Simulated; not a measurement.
# BeMgH₂ (triplet): correlated methods under varied settings at distance Mg2–H4 = 3.239 Å, part 2 of 2

Gaussian basis; the settings change from run to run. Earlier steps stand in the parts before.

### 10 MRCISD+Q(relaxed)(4,5)/6-31G

Contents of in.yaml:

```yaml
crystal:
  periodic: [false, false, false]
  atoms:
    - {symbol: Be, position_ang: [0.000000, -0.075413, 1.956306]}
    - {symbol: Mg, position_ang: [0.000000, -0.048166, -0.614771]}
    - {symbol: H, position_ang: [0.000000, 1.037673, 1.073866]}
    - {symbol: H, position_ang: [0.000000, 0.798053, -3.741276]}
basis:
  gaussian: {orbitals: 6-31G}
magnetization: {spin_polarized: false, initial_magnetization: 2}
correlation: {method: fic_mrcisd_q_relaxed, electrons: outside_noble_gas, active_space: {window: {electrons: 4, orbitals: 5}, states: [{multiplicity: 3, weights: [1, 0.5, 1]}, {multiplicity: 5, weights: [1]}], root: 1}}
```

The run is started by

```
dft run in.yaml --threads 1 --pin off --events-out ev --progress --plain --max-ram 2393MiB
```

The log of the run:

```text
Functional definition: HF
  name "HF"
  cite "Fock, Z. Phys. 61, 126 (1930) doi:10.1007/BF01340294"
  parent pbe
  exchange = exact_x
  correlation = 0
555 factors; integrals over basis functions are off by at most 1.9e-7 eV
mean field evaluation 1: about -5852.9723 eV, gradient 9.9e0 eV
mean field evaluation 2: about -5852.9845 eV, gradient 9.9e0 eV
mean field evaluation 4: about -5855.1065 eV, gradient 2.7e0 eV
mean field evaluation 8: about -5855.9753 eV, gradient 7.7e-1 eV
mean field evaluation 16: about -5850.8659 eV, gradient 2.0e1 eV
mean field evaluation 32: about -5855.4195 eV, gradient 1.7e0 eV
mean field evaluation 64: about -5855.9887 eV, gradient 1.2e-1 eV
mean field evaluation 96: about -5855.1242 eV, gradient 1.3e-1 eV
mean field -5855.98837540 eV, -215.2036034645 hartree, gradient 5.3e-6 eV, S^2 2.000000; 6 other end points of the search recorded, 0 dependent functions left out
reference -5855.98837540 eV, -215.2036034645 hartree; 10, 8 occupied and 16, 18 virtual orbitals, 555 factors
state -5856.58633889 eV, -215.2255782174 hartree
state -5855.74143404 eV, -215.1945285369 hartree
state -5855.61610381 eV, -215.1899227358 hartree
contracted CI cycle   1: correlation 0.00000000 eV, 0.0000000000 hartree, residual 5.98e0 eV
contracted CI cycle   2: correlation -1.09126598 eV, -0.0401032852 hartree, residual 1.30e0 eV
contracted CI cycle   3: correlation -1.17509537 eV, -0.0431839584 hartree, residual 7.01e-1 eV
contracted CI cycle   4: correlation -1.19636414 eV, -0.0439655714 hartree, residual 3.71e-1 eV
contracted CI cycle   5: correlation -1.20313304 eV, -0.0442143235 hartree, residual 2.03e-1 eV
contracted CI cycle   6: correlation -1.20519179 eV, -0.0442899815 hartree, residual 1.05e-1 eV
contracted CI cycle   7: correlation -1.20574086 eV, -0.0443101593 hartree, residual 5.23e-2 eV
contracted CI cycle   8: correlation -1.20588656 eV, -0.0443155139 hartree, residual 2.89e-2 eV
contracted CI cycle   9: correlation -1.20593463 eV, -0.0443172801 hartree, residual 1.58e-2 eV
contracted CI cycle  10: correlation -1.20594827 eV, -0.0443177814 hartree, residual 9.26e-3 eV
contracted CI cycle  11: correlation -1.20595263 eV, -0.0443179419 hartree, residual 4.59e-3 eV
contracted CI cycle  12: correlation -1.20595376 eV, -0.0443179833 hartree, residual 2.08e-3 eV
contracted CI cycle  13: correlation -1.20595397 eV, -0.0443179909 hartree, residual 1.09e-3 eV
state -5856.58633889 eV, -215.2255782174 hartree; corrected -5857.87446872 eV, -215.2729161156 hartree
contracted CI cycle   1: correlation 0.00000000 eV, 0.0000000000 hartree, residual 5.82e0 eV
contracted CI cycle   2: correlation -1.01204325 eV, -0.0371919036 hartree, residual 1.16e0 eV
contracted CI cycle   3: correlation -1.08525901 eV, -0.0398825330 hartree, residual 6.71e-1 eV
contracted CI cycle   4: correlation -1.10694630 eV, -0.0406795263 hartree, residual 3.91e-1 eV
contracted CI cycle   5: correlation -1.12209559 eV, -0.0412362522 hartree, residual 4.36e-1 eV
contracted CI cycle   6: correlation -1.15945643 eV, -0.0426092380 hartree, residual 9.53e-1 eV
contracted CI cycle   7: correlation -1.00329363 eV, -0.0368703609 hartree, residual 1.24e0 eV
contracted CI cycle   8: correlation -1.05262144 eV, -0.0386831245 hartree, residual 4.19e-1 eV
contracted CI cycle   9: correlation -1.06386519 eV, -0.0390963245 hartree, residual 3.14e-1 eV
contracted CI cycle  10: correlation -1.07141094 eV, -0.0393736258 hartree, residual 2.82e-1 eV
contracted CI cycle  11: correlation -1.07781677 eV, -0.0396090356 hartree, residual 2.31e-1 eV
contracted CI cycle  12: correlation -1.08282042 eV, -0.0397929163 hartree, residual 2.18e-1 eV
contracted CI cycle  13: correlation -1.09027560 eV, -0.0400668892 hartree, residual 3.29e-1 eV
contracted CI cycle  14: correlation -0.95770814 eV, -0.0351951250 hartree, residual 1.71e0 eV
contracted CI cycle  15: correlation -1.05458764 eV, -0.0387553809 hartree, residual 6.61e-1 eV
contracted CI cycle  16: correlation -1.08170797 eV, -0.0397520347 hartree, residual 3.76e-1 eV
contracted CI cycle  17: correlation -1.09562676 eV, -0.0402635406 hartree, residual 2.98e-1 eV
contracted CI cycle  18: correlation -1.10570679 eV, -0.0406339749 hartree, residual 2.97e-1 eV
contracted CI cycle  19: correlation -1.11671321 eV, -0.0410384534 hartree, residual 3.32e-1 eV
contracted CI cycle  20: correlation -1.13691156 eV, -0.0417807293 hartree, residual 5.14e-1 eV
contracted CI cycle  21: correlation -0.99251640 eV, -0.0364743051 hartree, residual 1.10e0 eV
contracted CI cycle  22: correlation -1.04551644 eV, -0.0384220204 hartree, residual 6.12e-1 eV
contracted CI cycle  23: correlation -1.07635314 eV, -0.0395552482 hartree, residual 5.39e-1 eV
contracted CI cycle  24: correlation -1.09823634 eV, -0.0403594412 hartree, residual 4.85e-1 eV
contracted CI cycle  25: correlation -1.12058669 eV, -0.0411808012 hartree, residual 5.45e-1 eV
contracted CI cycle  26: correlation -0.85459286 eV, -0.0314057083 hartree, residual 1.75e0 eV
contracted CI cycle  27: correlation -0.98455607 eV, -0.0361817682 hartree, residual 9.72e-1 eV
contracted CI cycle  28: correlation -1.05635539 eV, -0.0388203446 hartree, residual 8.35e-1 eV
contracted CI cycle  29: correlation -1.11089008 eV, -0.0408244573 hartree, residual 5.61e-1 eV
contracted CI cycle  30: correlation -1.13591442 eV, -0.0417440851 hartree, residual 4.30e-1 eV
contracted CI cycle  31: correlation -1.15162351 eV, -0.0423213834 hartree, residual 4.90e-1 eV
contracted CI cycle  32: correlation -1.20151012 eV, -0.0441546826 hartree, residual 6.66e-1 eV
contracted CI cycle  33: correlation -0.97574431 eV, -0.0358579420 hartree, residual 1.15e0 eV
contracted CI cycle  34: correlation -1.03341423 eV, -0.0379772725 hartree, residual 5.75e-1 eV
contracted CI cycle  35: correlation -1.06259094 eV, -0.0390494966 hartree, residual 5.53e-1 eV
contracted CI cycle  36: correlation -1.08939145 eV, -0.0400343973 hartree, residual 5.71e-1 eV
contracted CI cycle  37: correlation -1.12271410 eV, -0.0412589820 hartree, residual 6.20e-1 eV
contracted CI cycle  38: correlation -0.77762905 eV, -0.0285773404 hartree, residual 2.40e0 eV
contracted CI cycle  39: correlation -0.97044641 eV, -0.0356632479 hartree, residual 1.04e0 eV
contracted CI cycle  40: correlation -1.04786244 eV, -0.0385082342 hartree, residual 8.45e-1 eV
contracted CI cycle  41: correlation -1.11224486 eV, -0.0408742445 hartree, residual 7.92e-1 eV
contracted CI cycle  42: correlation -1.14707643 eV, -0.0421542814 hartree, residual 4.43e-1 eV
contracted CI cycle  43: correlation -1.16534015 eV, -0.0428254608 hartree, residual 4.73e-1 eV
contracted CI cycle  44: correlation -1.22119215 eV, -0.0448779837 hartree, residual 7.79e-1 eV
contracted CI cycle  45: correlation -0.96762751 eV, -0.0355596553 hartree, residual 1.17e0 eV
contracted CI cycle  46: correlation -1.02866560 eV, -0.0378027636 hartree, residual 6.19e-1 eV
contracted CI cycle  47: correlation -1.06038303 eV, -0.0389683578 hartree, residual 5.85e-1 eV
contracted CI cycle  48: correlation -1.08686016 eV, -0.0399413740 hartree, residual 5.37e-1 eV
contracted CI cycle  49: correlation -1.11092451 eV, -0.0408257226 hartree, residual 5.71e-1 eV
contracted CI cycle  50: correlation -0.77869782 eV, -0.0286166169 hartree, residual 2.09e0 eV
contracted CI cycle  51: correlation -0.98254429 eV, -0.0361078368 hartree, residual 9.82e-1 eV
contracted CI cycle  52: correlation -1.05274992 eV, -0.0386878459 hartree, residual 7.35e-1 eV
contracted CI cycle  53: correlation -1.09815924 eV, -0.0403566076 hartree, residual 6.26e-1 eV
contracted CI cycle  54: correlation -1.13060097 eV, -0.0415488194 hartree, residual 5.15e-1 eV
contracted CI cycle  55: correlation -1.15188730 eV, -0.0423310775 hartree, residual 4.50e-1 eV
contracted CI cycle  56: correlation -1.18830805 eV, -0.0436695154 hartree, residual 6.49e-1 eV
contracted CI cycle  57: correlation -1.23334668 eV, -0.0453246543 hartree, residual 8.21e-1 eV
contracted CI cycle  58: correlation -1.03148969 eV, -0.0379065471 hartree, residual 1.09e0 eV
contracted CI cycle  59: correlation -1.06426072 eV, -0.0391108601 hartree, residual 3.56e-1 eV
contracted CI cycle  60: correlation -1.07274974 eV, -0.0394228259 hartree, residual 2.41e-1 eV
contracted CI cycle  61: correlation -1.07612805 eV, -0.0395469765 hartree, residual 1.72e-1 eV
contracted CI cycle  62: correlation -1.07839707 eV, -0.0396303614 hartree, residual 1.52e-1 eV
contracted CI cycle  63: correlation -1.08059087 eV, -0.0397109822 hartree, residual 1.72e-1 eV
contracted CI cycle  64: correlation -1.08614122 eV, -0.0399149534 hartree, residual 3.61e-1 eV
contracted CI cycle  65: correlation -1.05687658 eV, -0.0388394978 hartree, residual 8.11e-1 eV
contracted CI cycle  66: correlation -1.07324666 eV, -0.0394410871 hartree, residual 1.99e-1 eV
contracted CI cycle  67: correlation -1.07560367 eV, -0.0395277056 hartree, residual 1.20e-1 eV
contracted CI cycle  68: correlation -1.07743496 eV, -0.0395950043 hartree, residual 1.04e-1 eV
contracted CI cycle  69: correlation -1.07829821 eV, -0.0396267281 hartree, residual 7.28e-2 eV
contracted CI cycle  70: correlation -1.07862244 eV, -0.0396386435 hartree, residual 5.53e-2 eV
contracted CI cycle  71: correlation -1.07905694 eV, -0.0396546113 hartree, residual 8.39e-2 eV
contracted CI cycle  72: correlation -1.08879086 eV, -0.0400123260 hartree, residual 9.75e-1 eV
contracted CI cycle  73: correlation -1.07693392 eV, -0.0395765915 hartree, residual 1.11e-1 eV
contracted CI cycle  74: correlation -1.07746855 eV, -0.0395962389 hartree, residual 4.72e-2 eV
contracted CI cycle  75: correlation -1.07763671 eV, -0.0396024188 hartree, residual 4.00e-2 eV
contracted CI cycle  76: correlation -1.07778110 eV, -0.0396077250 hartree, residual 3.66e-2 eV
contracted CI cycle  77: correlation -1.07789926 eV, -0.0396120672 hartree, residual 3.45e-2 eV
contracted CI cycle  78: correlation -1.07801948 eV, -0.0396164854 hartree, residual 3.87e-2 eV
contracted CI cycle  79: correlation -1.07853673 eV, -0.0396354939 hartree, residual 1.25e-1 eV
contracted CI cycle  80: correlation -1.07736034 eV, -0.0395922624 hartree, residual 9.27e-2 eV
contracted CI cycle  81: correlation -1.07764442 eV, -0.0396027020 hartree, residual 2.62e-2 eV
contracted CI cycle  82: correlation -1.07768906 eV, -0.0396043425 hartree, residual 1.43e-2 eV
contracted CI cycle  83: correlation -1.07770596 eV, -0.0396049637 hartree, residual 1.06e-2 eV
contracted CI cycle  84: correlation -1.07771870 eV, -0.0396054316 hartree, residual 1.09e-2 eV
contracted CI cycle  85: correlation -1.07773300 eV, -0.0396059573 hartree, residual 1.39e-2 eV
contracted CI cycle  86: correlation -1.07776960 eV, -0.0396073021 hartree, residual 2.86e-2 eV
contracted CI cycle  87: correlation -1.07757866 eV, -0.0396002854 hartree, residual 6.46e-2 eV
contracted CI cycle  88: correlation -1.07767943 eV, -0.0396039886 hartree, residual 1.51e-2 eV
contracted CI cycle  89: correlation -1.07769226 eV, -0.0396044600 hartree, residual 8.84e-3 eV
contracted CI cycle  90: correlation -1.07769706 eV, -0.0396046363 hartree, residual 6.02e-3 eV
contracted CI cycle  91: correlation -1.07769979 eV, -0.0396047367 hartree, residual 4.54e-3 eV
contracted CI cycle  92: correlation -1.07770130 eV, -0.0396047924 hartree, residual 3.95e-3 eV
contracted CI cycle  93: correlation -1.07770330 eV, -0.0396048659 hartree, residual 5.00e-3 eV
contracted CI cycle  94: correlation -1.07772781 eV, -0.0396057663 hartree, residual 4.46e-2 eV
contracted CI cycle  95: correlation -1.07769418 eV, -0.0396045305 hartree, residual 7.40e-3 eV
contracted CI cycle  96: correlation -1.07769662 eV, -0.0396046202 hartree, residual 3.28e-3 eV
contracted CI cycle  97: correlation -1.07769733 eV, -0.0396046462 hartree, residual 1.99e-3 eV
contracted CI cycle  98: correlation -1.07769769 eV, -0.0396046595 hartree, residual 1.65e-3 eV
contracted CI cycle  99: correlation -1.07769797 eV, -0.0396046700 hartree, residual 1.69e-3 eV
contracted CI cycle 100: correlation -1.07769825 eV, -0.0396046803 hartree, residual 1.76e-3 eV
contracted CI cycle 101: correlation -1.07769873 eV, -0.0396046979 hartree, residual 2.86e-3 eV
contracted CI cycle 102: correlation -1.07769346 eV, -0.0396045042 hartree, residual 1.81e-2 eV
contracted CI cycle 103: correlation -1.07769734 eV, -0.0396046468 hartree, residual 1.98e-3 eV
contracted CI cycle 104: correlation -1.07769753 eV, -0.0396046539 hartree, residual 9.36e-4 eV
contracted CI cycle 105: correlation -1.07769758 eV, -0.0396046557 hartree, residual 6.07e-4 eV
contracted CI cycle 106: correlation -1.07769761 eV, -0.0396046567 hartree, residual 5.14e-4 eV
contracted CI cycle 107: correlation -1.07769765 eV, -0.0396046580 hartree, residual 6.25e-4 eV
contracted CI cycle 108: correlation -1.07769771 eV, -0.0396046603 hartree, residual 1.06e-3 eV
contracted CI cycle 109: correlation -1.07769912 eV, -0.0396047120 hartree, residual 1.37e-2 eV
contracted CI cycle 110: correlation -1.07769749 eV, -0.0396046524 hartree, residual 1.13e-3 eV
contracted CI cycle 111: correlation -1.07769755 eV, -0.0396046546 hartree, residual 5.05e-4 eV
contracted CI cycle 112: correlation -1.07769757 eV, -0.0396046553 hartree, residual 3.29e-4 eV
state -5855.74143404 eV, -215.1945285369 hartree; corrected -5856.88699422 eV, -215.2366270970 hartree
contracted CI cycle   1: correlation 0.00000000 eV, 0.0000000000 hartree, residual 5.78e0 eV
contracted CI cycle   2: correlation -1.01961996 eV, -0.0374703423 hartree, residual 1.12e0 eV
contracted CI cycle   3: correlation -1.08529251 eV, -0.0398837643 hartree, residual 5.32e-1 eV
contracted CI cycle   4: correlation -1.09651880 eV, -0.0402963227 hartree, residual 2.58e-1 eV
contracted CI cycle   5: correlation -1.09989212 eV, -0.0404202897 hartree, residual 1.33e-1 eV
contracted CI cycle   6: correlation -1.10069155 eV, -0.0404496685 hartree, residual 7.46e-2 eV
contracted CI cycle   7: correlation -1.10094636 eV, -0.0404590326 hartree, residual 3.65e-2 eV
contracted CI cycle   8: correlation -1.10103216 eV, -0.0404621857 hartree, residual 2.21e-2 eV
contracted CI cycle   9: correlation -1.10105651 eV, -0.0404630805 hartree, residual 1.38e-2 eV
contracted CI cycle  10: correlation -1.10106638 eV, -0.0404634430 hartree, residual 8.08e-3 eV
contracted CI cycle  11: correlation -1.10106954 eV, -0.0404635594 hartree, residual 4.86e-3 eV
contracted CI cycle  12: correlation -1.10107089 eV, -0.0404636091 hartree, residual 2.64e-3 eV
contracted CI cycle  13: correlation -1.10107129 eV, -0.0404636236 hartree, residual 1.35e-3 eV
contracted CI cycle  14: correlation -1.10107139 eV, -0.0404636272 hartree, residual 7.31e-4 eV
state -5855.61610381 eV, -215.1899227358 hartree; corrected -5856.78870147 eV, -215.2330149050 hartree
state -5855.31563717 eV, -215.1788807905 hartree
contracted CI cycle   1: correlation 0.00000000 eV, 0.0000000000 hartree, residual 5.80e0 eV
contracted CI cycle   2: correlation -1.03150116 eV, -0.0379069684 hartree, residual 1.10e0 eV
contracted CI cycle   3: correlation -1.09483863 eV, -0.0402345774 hartree, residual 4.63e-1 eV
contracted CI cycle   4: correlation -1.10455653 eV, -0.0405917037 hartree, residual 2.16e-1 eV
contracted CI cycle   5: correlation -1.10714767 eV, -0.0406869265 hartree, residual 1.16e-1 eV
contracted CI cycle   6: correlation -1.10789791 eV, -0.0407144974 hartree, residual 4.62e-2 eV
contracted CI cycle   7: correlation -1.10800595 eV, -0.0407184677 hartree, residual 1.78e-2 eV
contracted CI cycle   8: correlation -1.10802348 eV, -0.0407191119 hartree, residual 7.24e-3 eV
contracted CI cycle   9: correlation -1.10802597 eV, -0.0407192035 hartree, residual 2.98e-3 eV
contracted CI cycle  10: correlation -1.10802629 eV, -0.0407192150 hartree, residual 1.30e-3 eV
contracted CI cycle  11: correlation -1.10802637 eV, -0.0407192180 hartree, residual 6.44e-4 eV
state -5855.31563717 eV, -215.1788807905 hartree; corrected -5856.49065465 eV, -215.2220618864 hartree
Total energy: -5856.88699422 eV, -215.2366270970 hartree
```

Run time: 2 s. Hardware: 1 thread of Arm Neoverse V2, shared host.

From the report: 52 determinants; active occupations (of the averaged states) 1.34, 1.02, 0.88, 0.58, 0.19.

### 11 All runs side by side

Where basis and cores are those of an earlier FCI/6-31G run (-5857.8720 eV), and the state is the same kind, the miss against it is given. † marks a result that the program doubts.

```tsv
level	correlated	functions	energy (eV)	from FCI (meV)	time
CCSD(T) on ROHF/def2-mTZVP	all	31	-5860.6128		3.3 s
CCSD on UHF/def2-mTZVP	all	31	-5860.5407		2.4 s
HF/6-31G		26	-5855.9883	1883.7	0.12 s
MP2 on UHF/6-31G*	valence	38	-5857.9821		0.45 s
MP2 on UHF/6-31G	outside noble gas	26	-5857.1606	711.4	0.63 s
NEVPT2(4,3)/6-31G †	all	26	-5857.0862		0.63 s
CASSCF(2,10)/cc-pVDZ (beside a point charge)		42	-5857.2824		14 s
CCSD/6-31G (on PBE orbitals)	outside noble gas	26	-5857.7116	160.4	3.9 s
MRCISD+Q(relaxed)(4,5)/6-31G (excited root 1 of an average)	outside noble gas	26	-5856.8870		2 s
```

### 12 Summary of results

What follows sums up all 2 parts.

| quantity | value |
| --- | --- |
| runs | 9 |
| quickest | HF/6-31G, 0.12 s |
| slowest | CASSCF(2,10)/cc-pVDZ (beside a point charge), 14 s |

In words: Total energies in different bases, with other cores or another treatment of relativity can't be set against each other. CASSCF(2,10)/cc-pVDZ (beside a point charge) took 113 times as long as HF/6-31G; the jobs differ in more than the method. Among the correlated runs with a miss given, it spans +160 to +711 meV. Hartree-Fock, CASSCF and CASCI lack dynamic correlation by design. Cores frozen from Kohn-Sham orbitals shift the total energy.
